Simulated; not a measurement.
# Se₂ (triplet): PBE, BLYP, r2SCAN, B97M-V, PBE0, B3LYP over vertical spin and charge gaps, def2-QZVPP

Aim: run Se₂ (triplet) with these functionals over vertical spin and charge gaps, and hold them against the top wave-function level at the same points.

Program: an electronic-structure code, Gaussian basis. Level of theory: def2-QZVPP, all electrons in the functionals. These are calculated values, not measurements.

To be run: PBE, BLYP, r2SCAN, B97M-V, PBE0, B3LYP, at charge 0, triplet; charge 0, singlet; charge 0, quintet; charge 1, doublet; charge 1, quartet.

10 further runs of the same task are left out: 10 set aside as unsound or not needed.

## Step 1: The system

The geometry is a PBE0/def2-TZVP stationary point (not a proven minimum). No spin-orbit coupling is included. The filled d shell of Se may be among the frozen orbitals whatever the setting's name suggests; the logs give the count.

2 atoms, charge 0, spin multiplicity 3.

Atoms are counted from 1 here; the program's logs count them from 0.

Bond lengths: Se1–Se2 2.163 Å.

No dispersion term is added; B97M-V holds VV10 nonlocal correlation. B3LYP takes the VWN-RPA correlation.

The geometry shown and the zero of energy belong to the point charge 0, triplet. The yardstick, RCCSD(T), and other wave-function levels (R restricted, U unrestricted, valence and pair active spaces) come from earlier runs.

## Step 2: PBE, charge 0, triplet

Contents of in.yaml:

```yaml
crystal:
  periodic: [false, false, false]
  atoms:
    - {symbol: Se, position_ang: [0.000000, 0.000000, 0.000000]}
    - {symbol: Se, position_ang: [0.000000, 0.000000, 2.163200]}
basis:
  gaussian: {orbitals: "def2-QZVPP.json"}
magnetization: {spin_polarized: true, initial_magnetization: 2}
hamiltonian: {xc: {name: PBE}}
output: {orbitals: {seedname: orbitals}}
```

Command:

```console
$ dft run in.yaml --threads 1 --pin off --events-out ev --progress --plain --max-ram 2393MiB
```

The program printed:

```text
Functional definition: PBE
  name "PBE"
  cite "Perdew, Burke & Ernzerhof, Phys. Rev. Lett. 77, 3865 (1996) doi:10.1103/PhysRevLett.77.3865"
  parent pbe
  parameter kappa = 0.804
  parameter beta = 0.06672455060314922
  exchange = pbe_x(kappa = kappa, mu = beta*pi^2/3)
  correlation = pbe_c(beta = beta)
992 factors; their error is unknown
mean field evaluation 1: about -130682.5851 eV, gradient 1.2e1 eV
mean field evaluation 2: about -130682.6179 eV, gradient 1.1e1 eV
mean field evaluation 4: about -130682.8963 eV, gradient 3.7e-1 eV
mean field evaluation 8: about -130682.8872 eV, gradient 3.3e-3 eV
mean field -130682.88724201 eV, -4802.5075261013 hartree, gradient 8.6e-6 eV, S^2 2.003889; 0 other end points of the search recorded, 0 dependent functions left out
reference -130682.88727028 eV, -4802.5075271403 hartree; 35, 33 occupied and 143, 145 virtual orbitals, 992 factors
Total energy: -130682.88727028 eV, -4802.5075271403 hartree
```

Wall time 1.4 s (1 thread of AMD EPYC 9R45, shared host).

From the report: ⟨S²⟩ of the determinant 2.004 (pure triplet: 2.00).

## Step 3: PBE, charge 0, singlet

in.yaml, as its differences from that of step 2:

```diff
@@ -7,3 +7,3 @@
   gaussian: {orbitals: "def2-QZVPP.json"}
-magnetization: {spin_polarized: true, initial_magnetization: 2}
+magnetization: {spin_polarized: true, initial_magnetization: 0}
 hamiltonian: {xc: {name: PBE}}
```

The command is unchanged.

The program printed (excerpt; [...] marks lines left out):

```text
Functional definition: PBE
  name "PBE"
  cite "Perdew, Burke & Ernzerhof, Phys. Rev. Lett. 77, 3865 (1996) doi:10.1103/PhysRevLett.77.3865"
  parent pbe
[...]
992 factors; their error is unknown
[...]
mean field -130682.69044976 eV, -4802.5002941195 hartree, gradient 1.9e-5 eV, S^2 1.004535; 7 other end points of the search recorded, 0 dependent functions left out
reference -130682.69047766 eV, -4802.5002951451 hartree; 34, 34 occupied and 144, 144 virtual orbitals, 992 factors
Total energy: -130682.69047766 eV, -4802.5002951451 hartree
```

Run time: 7.5 s. Hardware: 1 thread of AMD EPYC 9R45, shared host; peak memory 0.42 GiB.

From the report: ⟨S²⟩ of the determinant 1.005 (pure singlet: 0.00). The determinant is far from a pure spin state, so its energy mixes those of several spin states (harmless only where they are near-degenerate, as at dissociation).

From charge 0, triplet: +0.197 eV.

## Step 4: PBE, charge 0, quintet

in.yaml, as its differences from that of step 3:

```diff
@@ -7,3 +7,3 @@
   gaussian: {orbitals: "def2-QZVPP.json"}
-magnetization: {spin_polarized: true, initial_magnetization: 0}
+magnetization: {spin_polarized: true, initial_magnetization: 4}
 hamiltonian: {xc: {name: PBE}}
```

The command is unchanged.

The program printed (excerpt; [...] marks lines left out):

```text
Functional definition: PBE
  name "PBE"
  cite "Perdew, Burke & Ernzerhof, Phys. Rev. Lett. 77, 3865 (1996) doi:10.1103/PhysRevLett.77.3865"
  parent pbe
[...]
992 factors; their error is unknown
[...]
mean field -130677.60705490 eV, -4802.3134828042 hartree, gradient 1.3e-5 eV, S^2 6.003775; 6 other end points of the search recorded, 0 dependent functions left out
reference -130677.60708431 eV, -4802.3134838851 hartree; 36, 32 occupied and 142, 146 virtual orbitals, 992 factors
Total energy: -130677.60708431 eV, -4802.3134838851 hartree
```

Run time: 4.4 s. Hardware: 1 thread of AMD EPYC 9R45, shared host; peak memory 0.39 GiB.

From the report: ⟨S²⟩ of the determinant 6.004 (pure quintet: 6.00).

From charge 0, triplet: +5.280 eV.

## Step 5: PBE, charge 1, doublet

in.yaml, as its differences from that of step 4:

```diff
@@ -7,3 +7,4 @@
   gaussian: {orbitals: "def2-QZVPP.json"}
-magnetization: {spin_polarized: true, initial_magnetization: 4}
+total_charge: 1
+magnetization: {spin_polarized: true, initial_magnetization: 1}
 hamiltonian: {xc: {name: PBE}}
```

Launched as before.

The program printed (excerpt; [...] marks lines left out):

```text
Functional definition: PBE
  name "PBE"
  cite "Perdew, Burke & Ernzerhof, Phys. Rev. Lett. 77, 3865 (1996) doi:10.1103/PhysRevLett.77.3865"
  parent pbe
[...]
992 factors; their error is unknown
[...]
mean field -130673.94968961 eV, -4802.1790771090 hartree, gradient 3.1e-6 eV, S^2 0.752088; 2 other end points of the search recorded, 0 dependent functions left out
reference -130673.94972083 eV, -4802.1790782560 hartree; 34, 33 occupied and 144, 145 virtual orbitals, 992 factors
Total energy: -130673.94972083 eV, -4802.1790782560 hartree
```

It took 3.3 s on 1 thread of AMD EPYC 9R45, shared host; peak memory 0.41 GiB.

From the report: ⟨S²⟩ of the determinant 0.752 (pure doublet: 0.75).

From charge 0, triplet: +8.938 eV.

## Step 6: PBE, charge 1, quartet

in.yaml, as its differences from that of step 5:

```diff
@@ -8,3 +8,3 @@
 total_charge: 1
-magnetization: {spin_polarized: true, initial_magnetization: 1}
+magnetization: {spin_polarized: true, initial_magnetization: 3}
 hamiltonian: {xc: {name: PBE}}
```

The command is unchanged.

The program printed (excerpt; [...] marks lines left out):

```text
Functional definition: PBE
  name "PBE"
  cite "Perdew, Burke & Ernzerhof, Phys. Rev. Lett. 77, 3865 (1996) doi:10.1103/PhysRevLett.77.3865"
  parent pbe
[...]
992 factors; their error is unknown
[...]
mean field -130672.18050078 eV, -4802.1140606183 hartree, gradient 6.3e-6 eV, S^2 3.755334; 1 other end points of the search recorded, 0 dependent functions left out
reference -130672.18053442 eV, -4802.1140618546 hartree; 35, 32 occupied and 143, 146 virtual orbitals, 992 factors
Total energy: -130672.18053442 eV, -4802.1140618546 hartree
```

Run time: 2.3 s. Hardware: 1 thread of AMD EPYC 9R45, shared host; peak memory 0.37 GiB.

From the report: ⟨S²⟩ of the determinant 3.755 (pure quartet: 3.75).

From charge 0, triplet: +10.707 eV.

## Step 7: BLYP, charge 0, triplet

Contents of in.yaml:

```yaml
crystal:
  periodic: [false, false, false]
  atoms:
    - {symbol: Se, position_ang: [0.000000, 0.000000, 0.000000]}
    - {symbol: Se, position_ang: [0.000000, 0.000000, 2.163200]}
basis:
  gaussian: {orbitals: "def2-QZVPP.json"}
magnetization: {spin_polarized: true, initial_magnetization: 2}
hamiltonian: {xc: {name: BLYP}}
```

Same command.

The program printed (excerpt; [...] marks lines left out):

```text
Functional definition: BLYP
  name "BLYP"
  cite "Becke, Phys. Rev. A 38, 3098 (1988) doi:10.1103/PhysRevA.38.3098"
  cite "Lee, Yang & Parr, Phys. Rev. B 37, 785 (1988) doi:10.1103/PhysRevB.37.785"
[...]
992 factors; their error is unknown
[...]
mean field -130704.66767004 eV, -4803.3079420681 hartree, gradient 7.9e-6 eV, S^2 2.003236; 0 other end points of the search recorded, 0 dependent functions left out
reference -130704.66791287 eV, -4803.3079509919 hartree; 35, 33 occupied and 143, 145 virtual orbitals, 992 factors
Total energy: -130704.66791287 eV, -4803.3079509919 hartree
```

Run time: 1.5 s. Hardware: 1 thread of AMD EPYC 9R45, shared host.

From the report: ⟨S²⟩ of the determinant 2.003 (pure triplet: 2.00).

## Step 8: BLYP, charge 0, singlet

in.yaml, as its differences from that of step 7:

```diff
@@ -7,3 +7,3 @@
   gaussian: {orbitals: "def2-QZVPP.json"}
-magnetization: {spin_polarized: true, initial_magnetization: 2}
+magnetization: {spin_polarized: true, initial_magnetization: 0}
 hamiltonian: {xc: {name: BLYP}}
```

Same command.

The program printed (excerpt; [...] marks lines left out):

```text
Functional definition: BLYP
  name "BLYP"
  cite "Becke, Phys. Rev. A 38, 3098 (1988) doi:10.1103/PhysRevA.38.3098"
  cite "Lee, Yang & Parr, Phys. Rev. B 37, 785 (1988) doi:10.1103/PhysRevB.37.785"
[...]
992 factors; their error is unknown
[...]
mean field -130704.49824134 eV, -4803.3017156782 hartree, gradient 1.4e-5 eV, S^2 1.003582; 7 other end points of the search recorded, 0 dependent functions left out
reference -130704.49848406 eV, -4803.3017245981 hartree; 34, 34 occupied and 144, 144 virtual orbitals, 992 factors
Total energy: -130704.49848406 eV, -4803.3017245981 hartree
```

Run time: 8 s. Hardware: 1 thread of AMD EPYC 9R45, shared host; peak memory 0.42 GiB.

From the report: ⟨S²⟩ of the determinant 1.004 (pure singlet: 0.00). The determinant is far from a pure spin state, so its energy mixes those of several spin states (harmless only where they are near-degenerate, as at dissociation).

From charge 0, triplet: +0.169 eV.

## Step 9: BLYP, charge 0, quintet

in.yaml, as its differences from that of step 8:

```diff
@@ -7,3 +7,3 @@
   gaussian: {orbitals: "def2-QZVPP.json"}
-magnetization: {spin_polarized: true, initial_magnetization: 0}
+magnetization: {spin_polarized: true, initial_magnetization: 4}
 hamiltonian: {xc: {name: BLYP}}
```

Same command.

The program printed (excerpt; [...] marks lines left out):

```text
Functional definition: BLYP
  name "BLYP"
  cite "Becke, Phys. Rev. A 38, 3098 (1988) doi:10.1103/PhysRevA.38.3098"
  cite "Lee, Yang & Parr, Phys. Rev. B 37, 785 (1988) doi:10.1103/PhysRevB.37.785"
[...]
992 factors; their error is unknown
[...]
mean field -130699.26963587 eV, -4803.1095679715 hartree, gradient 2.6e-5 eV, S^2 6.002952; 6 other end points of the search recorded, 0 dependent functions left out
reference -130699.26987405 eV, -4803.1095767245 hartree; 36, 32 occupied and 142, 146 virtual orbitals, 992 factors
Total energy: -130699.26987405 eV, -4803.1095767245 hartree
```

Run time: 4.3 s. Hardware: 1 thread of AMD EPYC 9R45, shared host; peak memory 0.38 GiB.

From the report: ⟨S²⟩ of the determinant 6.003 (pure quintet: 6.00).

From charge 0, triplet: +5.398 eV.

## Step 10: BLYP, charge 1, doublet

in.yaml, as its differences from that of step 9:

```diff
@@ -7,3 +7,4 @@
   gaussian: {orbitals: "def2-QZVPP.json"}
-magnetization: {spin_polarized: true, initial_magnetization: 4}
+total_charge: 1
+magnetization: {spin_polarized: true, initial_magnetization: 1}
 hamiltonian: {xc: {name: BLYP}}
```

Same command.

The program printed (excerpt; [...] marks lines left out):

```text
Functional definition: BLYP
  name "BLYP"
  cite "Becke, Phys. Rev. A 38, 3098 (1988) doi:10.1103/PhysRevA.38.3098"
  cite "Lee, Yang & Parr, Phys. Rev. B 37, 785 (1988) doi:10.1103/PhysRevB.37.785"
[...]
992 factors; their error is unknown
[...]
mean field -130695.92773338 eV, -4802.9867553202 hartree, gradient 7.6e-6 eV, S^2 0.751706; 3 other end points of the search recorded, 0 dependent functions left out
reference -130695.92798084 eV, -4802.9867644139 hartree; 34, 33 occupied and 144, 145 virtual orbitals, 992 factors
Total energy: -130695.92798084 eV, -4802.9867644139 hartree
```

Wall time 3.6 s (1 thread of AMD EPYC 9R45, shared host); peak memory 0.41 GiB.

From the report: ⟨S²⟩ of the determinant 0.752 (pure doublet: 0.75).

From charge 0, triplet: +8.740 eV.

## Step 11: BLYP, charge 1, quartet

in.yaml, as its differences from that of step 10:

```diff
@@ -8,3 +8,3 @@
 total_charge: 1
-magnetization: {spin_polarized: true, initial_magnetization: 1}
+magnetization: {spin_polarized: true, initial_magnetization: 3}
 hamiltonian: {xc: {name: BLYP}}
```

Same command.

The program printed (excerpt; [...] marks lines left out):

```text
Functional definition: BLYP
  name "BLYP"
  cite "Becke, Phys. Rev. A 38, 3098 (1988) doi:10.1103/PhysRevA.38.3098"
  cite "Lee, Yang & Parr, Phys. Rev. B 37, 785 (1988) doi:10.1103/PhysRevB.37.785"
[...]
992 factors; their error is unknown
[...]
mean field -130694.03669109 eV, -4802.9172607977 hartree, gradient 8.5e-6 eV, S^2 3.754004; 1 other end points of the search recorded, 0 dependent functions left out
reference -130694.03694367 eV, -4802.9172700798 hartree; 35, 32 occupied and 143, 146 virtual orbitals, 992 factors
Total energy: -130694.03694367 eV, -4802.9172700798 hartree
```

Wall time 2.5 s (1 thread of AMD EPYC 9R45, shared host); peak memory 0.37 GiB.

From the report: ⟨S²⟩ of the determinant 3.754 (pure quartet: 3.75).

From charge 0, triplet: +10.631 eV.

## Step 12: r2SCAN, charge 0, triplet

Contents of in.yaml:

```yaml
crystal:
  periodic: [false, false, false]
  atoms:
    - {symbol: Se, position_ang: [0.000000, 0.000000, 0.000000]}
    - {symbol: Se, position_ang: [0.000000, 0.000000, 2.163200]}
basis:
  gaussian: {orbitals: "def2-QZVPP.json"}
magnetization: {spin_polarized: true, initial_magnetization: 2}
hamiltonian: {xc: {name: r2SCAN}}
```

Same command.

The program printed (excerpt; [...] marks lines left out):

```text
Functional definition: r2SCAN
  name "r2SCAN"
  cite "Furness, Kaplan, Ning, Perdew & Sun, J. Phys. Chem. Lett. 11, 8208 (2020) doi:10.1021/acs.jpclett.0c02405"
  cite "Furness, Kaplan, Ning, Perdew & Sun, J. Phys. Chem. Lett. 11, 9248 (2020) doi:10.1021/acs.jpclett.0c03077"
  parent r2scan
[...]
992 factors; their error is unknown
[...]
mean field -130701.61552508 eV, -4803.1957778096 hartree, gradient 5.8e-5 eV, S^2 2.009735; 0 other end points of the search recorded, 0 dependent functions left out
reference -130701.61553604 eV, -4803.1957782124 hartree; 35, 33 occupied and 143, 145 virtual orbitals, 992 factors
Total energy: -130701.61553604 eV, -4803.1957782124 hartree
```

Run time: 3 s. Hardware: 1 thread of AMD EPYC 9R45, shared host; peak memory 0.28 GiB.

From the report: ⟨S²⟩ of the determinant 2.010 (pure triplet: 2.00).

## Step 13: r2SCAN, charge 0, singlet

in.yaml, as its differences from that of step 12:

```diff
@@ -7,3 +7,3 @@
   gaussian: {orbitals: "def2-QZVPP.json"}
-magnetization: {spin_polarized: true, initial_magnetization: 2}
+magnetization: {spin_polarized: true, initial_magnetization: 0}
 hamiltonian: {xc: {name: r2SCAN}}
```

Launched as before.

The program printed (excerpt; [...] marks lines left out):

```text
Functional definition: r2SCAN
  name "r2SCAN"
  cite "Furness, Kaplan, Ning, Perdew & Sun, J. Phys. Chem. Lett. 11, 8208 (2020) doi:10.1021/acs.jpclett.0c02405"
  cite "Furness, Kaplan, Ning, Perdew & Sun, J. Phys. Chem. Lett. 11, 9248 (2020) doi:10.1021/acs.jpclett.0c03077"
  parent r2scan
[...]
992 factors; their error is unknown
[...]
mean field -130701.37719761 eV, -4803.1870194369 hartree, gradient 6.6e-5 eV, S^2 1.010071; 8 other end points of the search recorded, 0 dependent functions left out
reference -130701.37720849 eV, -4803.1870198366 hartree; 34, 34 occupied and 144, 144 virtual orbitals, 992 factors
Total energy: -130701.37720849 eV, -4803.1870198366 hartree
```

Wall time 17 s (1 thread of AMD EPYC 9R45, shared host); peak memory 0.46 GiB.

From the report: ⟨S²⟩ of the determinant 1.010 (pure singlet: 0.00). The determinant is far from a pure spin state, so its energy mixes those of several spin states (harmless only where they are near-degenerate, as at dissociation).

From charge 0, triplet: +0.238 eV.

## Step 14: r2SCAN, charge 0, quintet

in.yaml, as its differences from that of step 13:

```diff
@@ -7,3 +7,3 @@
   gaussian: {orbitals: "def2-QZVPP.json"}
-magnetization: {spin_polarized: true, initial_magnetization: 0}
+magnetization: {spin_polarized: true, initial_magnetization: 4}
 hamiltonian: {xc: {name: r2SCAN}}
```

Same command.

The program printed (excerpt; [...] marks lines left out):

```text
Functional definition: r2SCAN
  name "r2SCAN"
  cite "Furness, Kaplan, Ning, Perdew & Sun, J. Phys. Chem. Lett. 11, 8208 (2020) doi:10.1021/acs.jpclett.0c02405"
  cite "Furness, Kaplan, Ning, Perdew & Sun, J. Phys. Chem. Lett. 11, 9248 (2020) doi:10.1021/acs.jpclett.0c03077"
  parent r2scan
[...]
992 factors; their error is unknown
[...]
mean field -130696.40286429 eV, -4803.0042160590 hartree, gradient 6.6e-6 eV, S^2 6.009252; 5 other end points of the search recorded, 0 dependent functions left out
reference -130696.40287536 eV, -4803.0042164657 hartree; 36, 32 occupied and 142, 146 virtual orbitals, 992 factors
Total energy: -130696.40287536 eV, -4803.0042164657 hartree
```

Run time: 11 s. Hardware: 1 thread of AMD EPYC 9R45, shared host; peak memory 0.43 GiB.

From the report: ⟨S²⟩ of the determinant 6.009 (pure quintet: 6.00).

From charge 0, triplet: +5.213 eV.

## Step 15: r2SCAN, charge 1, doublet

in.yaml, as its differences from that of step 14:

```diff
@@ -7,3 +7,4 @@
   gaussian: {orbitals: "def2-QZVPP.json"}
-magnetization: {spin_polarized: true, initial_magnetization: 4}
+total_charge: 1
+magnetization: {spin_polarized: true, initial_magnetization: 1}
 hamiltonian: {xc: {name: r2SCAN}}
```

Launched as before.

The program printed (excerpt; [...] marks lines left out):

```text
Functional definition: r2SCAN
  name "r2SCAN"
  cite "Furness, Kaplan, Ning, Perdew & Sun, J. Phys. Chem. Lett. 11, 8208 (2020) doi:10.1021/acs.jpclett.0c02405"
  cite "Furness, Kaplan, Ning, Perdew & Sun, J. Phys. Chem. Lett. 11, 9248 (2020) doi:10.1021/acs.jpclett.0c03077"
  parent r2scan
[...]
992 factors; their error is unknown
[...]
mean field -130692.41015254 eV, -4802.8574866084 hartree, gradient 1.0e-6 eV, S^2 0.754864; 3 other end points of the search recorded, 0 dependent functions left out
reference -130692.41016498 eV, -4802.8574870656 hartree; 34, 33 occupied and 144, 145 virtual orbitals, 992 factors
Total energy: -130692.41016498 eV, -4802.8574870656 hartree
```

It took 9.5 s on 1 thread of AMD EPYC 9R45, shared host; peak memory 0.45 GiB.

From the report: ⟨S²⟩ of the determinant 0.755 (pure doublet: 0.75).

From charge 0, triplet: +9.205 eV.

## Step 16: r2SCAN, charge 1, quartet

in.yaml, as its differences from that of step 15:

```diff
@@ -8,3 +8,3 @@
 total_charge: 1
-magnetization: {spin_polarized: true, initial_magnetization: 1}
+magnetization: {spin_polarized: true, initial_magnetization: 3}
 hamiltonian: {xc: {name: r2SCAN}}
```

The command is unchanged.

The program printed (excerpt; [...] marks lines left out):

```text
Functional definition: r2SCAN
  name "r2SCAN"
  cite "Furness, Kaplan, Ning, Perdew & Sun, J. Phys. Chem. Lett. 11, 8208 (2020) doi:10.1021/acs.jpclett.0c02405"
  cite "Furness, Kaplan, Ning, Perdew & Sun, J. Phys. Chem. Lett. 11, 9248 (2020) doi:10.1021/acs.jpclett.0c03077"
  parent r2scan
[...]
992 factors; their error is unknown
[...]
mean field -130690.92944369 eV, -4802.8030715618 hartree, gradient 9.9e-6 eV, S^2 3.762804; 1 other end points of the search recorded, 0 dependent functions left out
reference -130690.92945664 eV, -4802.8030720378 hartree; 35, 32 occupied and 143, 146 virtual orbitals, 992 factors
Total energy: -130690.92945664 eV, -4802.8030720378 hartree
```

It took 4.7 s on 1 thread of AMD EPYC 9R45, shared host; peak memory 0.39 GiB.

From the report: ⟨S²⟩ of the determinant 3.763 (pure quartet: 3.75).

From charge 0, triplet: +10.686 eV.

## Step 17: B97M-V, charge 0, triplet

Contents of in.yaml:

```yaml
crystal:
  periodic: [false, false, false]
  atoms:
    - {symbol: Se, position_ang: [0.000000, 0.000000, 0.000000]}
    - {symbol: Se, position_ang: [0.000000, 0.000000, 2.163200]}
basis:
  gaussian: {orbitals: "def2-QZVPP.json"}
magnetization: {spin_polarized: true, initial_magnetization: 2}
hamiltonian: {xc: {name: B97M-V}}
```

Launched as before.

The program printed (excerpt; [...] marks lines left out):

```text
Functional definition: B97M-V
  name "B97M-V"
  cite "Mardirossian & Head-Gordon, J. Chem. Phys. 142, 074111 (2015) doi:10.1063/1.4907719"
  cite "Becke, J. Chem. Phys. 107, 8554 (1997) doi:10.1063/1.475007"
  cite "Vydrov & Van Voorhis, J. Chem. Phys. 133, 244103 (2010) doi:10.1063/1.3521275"
  # Of w^i u^j: cxij and so on, Table III.
[...]
  gx(w, u) = cx00 + cx01*u + cx02*u^2 + (cx10 + cx11*u)*w
[...]
  gos(w, u) = cos00 + cos01*u + cos03*u^3 + cos10*w + cos32*w^3*u^2
[...]
      + integral(e_c_pw_mod_opposite_spin*gos(b97_w_opposite, b97_u_opposite)) + vv10(b, c)
992 factors; their error is unknown
[...]
mean field -130678.10815296 eV, -4802.3318978183 hartree, gradient 2.2e-5 eV, S^2 2.010288; 0 other end points of the search recorded, 0 dependent functions left out
reference -130678.10819308 eV, -4802.3318992927 hartree; 35, 33 occupied and 143, 145 virtual orbitals, 992 factors
Total energy: -130678.10819308 eV, -4802.3318992927 hartree
```

Run time: 4.7 s. Hardware: 1 thread of AMD EPYC 9R45, shared host; peak memory 0.34 GiB.

From the report: ⟨S²⟩ of the determinant 2.010 (pure triplet: 2.00).

(Part 1 of 2 ends here.)
